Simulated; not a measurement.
# The first electron to leave Al⁺

Aim: remove one electron from each of the outer sub-shells of Al⁺ ([Ne] 3s2) in turn, let the ion relax, and find the cheapest removal. The parent's configuration is the lowest that an earlier search found at this level.

Program: a radial shooting solver on a logarithmic mesh, Libxc functionals. Level of theory: scalar-relativistic Kohn-Sham, BLYP, spin-polarised, spherical densities, finite nucleus; open shells are filled with parallel spins first. These are calculated values, not measurements, unless marked.

1 further run of the same task is left out (set aside as unsound or not needed).

**What was measured.**

NIST reports: ionisation energy of Al⁺ 18.8285 eV.

How close the calculation comes is told below.

### Step 1. Starting point

| Quantity | Value |
| --- | --- |
| element | aluminium (Z = 13) |
| charge | +1 |
| electrons | 12 |
| configuration | [Ne] 3s2 |
| nuclear rms radius | 3.061 fm |

The outer shells:

Al⁺
```
[Ne] core
3s [↑↓]
```

In the logs a row gives level, spin channel, occupation and eigenvalue; Etot, Ekin, Encl (electron-nucleus), Eh (Hartree) and Exc are energies, all in hartree; err is the last residual, it the number of iterations.

### Step 2. The parent, Al⁺

The parent was computed earlier with the same settings: E = -242.628682 hartree. Its outer levels (eV):

| level | occupation | energy (eV) |
| --- | --- | --- |
| 1s | 2 | -1520.8 |
| 2s | 2 | -116.28 |
| 2p | 6 | -77.969 |
| 3s | 2 | -14.720 |

### Step 3. Remove 3s: [Ne] 3s1

Input:

```text
Z 13
configuration [Ne] 3s1
relativity scalar-relativistic
functional b88,lyp
spin polarised
nucleus finite rms 3.061 fm
c 137.035999084
```

What it wrote:

```text
1s      1   1.0000         -56.35399754
2s      1   1.0000          -4.72544091
2p      1   3.0000          -3.31749499
3s      1   1.0000          -0.89912854
1s      2   1.0000         -56.34875316
2s      2   1.0000          -4.71815343
2p      2   3.0000          -3.31003575
3s      2   0.0000          -0.84169867
Etot -241.93572077176378
Ekin 242.423420847415
Encl -570.3945500126401
Eh 104.18867049271189
Exc -18.153262099250536
err 1.419249380887613e-09
it 30
```

E − E(parent) = 18.856 eV.

### Step 4. Remove 2p: [He] 2s2 2p5 3s2

Input: that of step 3 with these lines changed.

```diff
@@ -1,3 +1,3 @@
 Z 13
-configuration [Ne] 3s1
+configuration [He] 2s2 2p5 3s2
 relativity scalar-relativistic
```

What it wrote:

```text
1s      1   1.0000         -57.34381745
2s      1   1.0000          -5.40976872
2p      1   3.0000          -4.03521755
3s      1   1.0000          -1.00918792
1s      2   1.0000         -57.29022434
2s      2   1.0000          -5.30330755
2p      2   2.0000          -3.91926006
3s      2   1.0000          -1.00074953
Etot -239.24620588860176
Ekin 239.7491575254937
Encl -558.4754493272866
Eh 96.8875410934987
Exc -17.407455180307593
err 9.056138082297821e-10
it 25
```

E − E(parent) = 92.042 eV.

### Step 5. Remove 2s: [He] 2s1 2p6 3s2

Input:

```text
Z 13
configuration [He] 2s1 2p6 3s2
relativity scalar-relativistic
functional b88,lyp
spin polarised
nucleus finite rms 3.061 fm
c 137.035999084
```

What it wrote:

```text
1s      1   1.0000         -57.26517619
2s      1   1.0000          -5.39051009
2p      1   3.0000          -3.99530473
3s      1   1.0000          -1.00804160
1s      2   1.0000         -57.20425500
2s      2   0.0000          -5.27160444
2p      2   3.0000          -3.88838848
3s      2   1.0000          -0.99974965
Etot -237.86265019490753
Ekin 238.34263388941199
Encl -556.1133007160852
Eh 97.2791659252826
Exc -17.37114929351698
err 1.3049257123521473e-09
it 29
```

E − E(parent) = 129.69 eV.

### Step 6. Remove 1s: 1s1 2s2 2p6 3s2

Input:

```text
Z 13
configuration 1s1 2s2 2p6 3s2
relativity scalar-relativistic
functional b88,lyp
spin polarised
nucleus finite rms 3.061 fm
c 137.035999084
```

What it wrote:

```text
1s      1   1.0000         -61.91712705
2s      1   1.0000          -5.68753123
2p      1   3.0000          -4.36667580
3s      1   1.0000          -1.03049634
1s      2   0.0000         -59.57347251
2s      2   1.0000          -5.58116469
2p      2   3.0000          -4.29386858
3s      2   1.0000          -1.01973862
Etot -184.6411931198025
Ekin 184.88373337968943
Encl -442.08954433470814
Eh 87.82207873497862
Exc -15.257460899762421
err 2.234124457069971e-09
it 133
```

E − E(parent) = 1577.9 eV.

### Step 7. Ion rearranged (move 3s to 3p after a removal): [Ne] 3p1

Input: that of step 6 with these lines changed.

```diff
@@ -1,3 +1,3 @@
 Z 13
-configuration 1s1 2s2 2p6 3s2
+configuration [Ne] 3p1
 relativity scalar-relativistic
```

What it wrote:

```text
1s      1   1.0000         -56.40823209
2s      1   1.0000          -4.77873737
2p      1   3.0000          -3.37062875
3p      1   1.0000          -0.67757911
1s      2   1.0000         -56.40433096
2s      2   1.0000          -4.77386878
2p      2   3.0000          -3.36452264
3p      2   0.0000          -0.62280779
Etot -241.69063739353044
Ekin 242.1787165934715
Encl -569.3736471907054
Eh 103.61132426942002
Exc -18.107031065716612
err 1.5843112963847334e-09
it 32
```

E − E(parent) = 25.525 eV.

### Step 8. All runs together

| case | final configuration | Δ-SCF (eV) | −ε of the level emptied (eV) |
| --- | --- | --- | --- |
| remove 3s | [Ne] 3s1 | 18.856 | 14.720 |
| ion rearranged (move 3s to 3p after a removal) | [Ne] 3p1 | 25.525 | - |
| remove 2p | [He] 2s2 2p5 3s2 | 92.042 | 77.969 |
| remove 2s | [He] 2s1 2p6 3s2 | 129.69 | 116.28 |
| remove 1s | 1s1 2s2 2p6 3s2 | 1577.9 | 1520.8 |

**Reading.** Removal from 3s costs least (18.856 eV), ahead of 2p (92.042 eV). 3s is also the highest occupied level of the parent. NIST lists 18.829 eV (measured), between the same two configurations. 

Run times: 6 timed runs behind this took 0.39 to 1.9 s of wall time each (median 0.46 s), on one thread (processor not recorded).
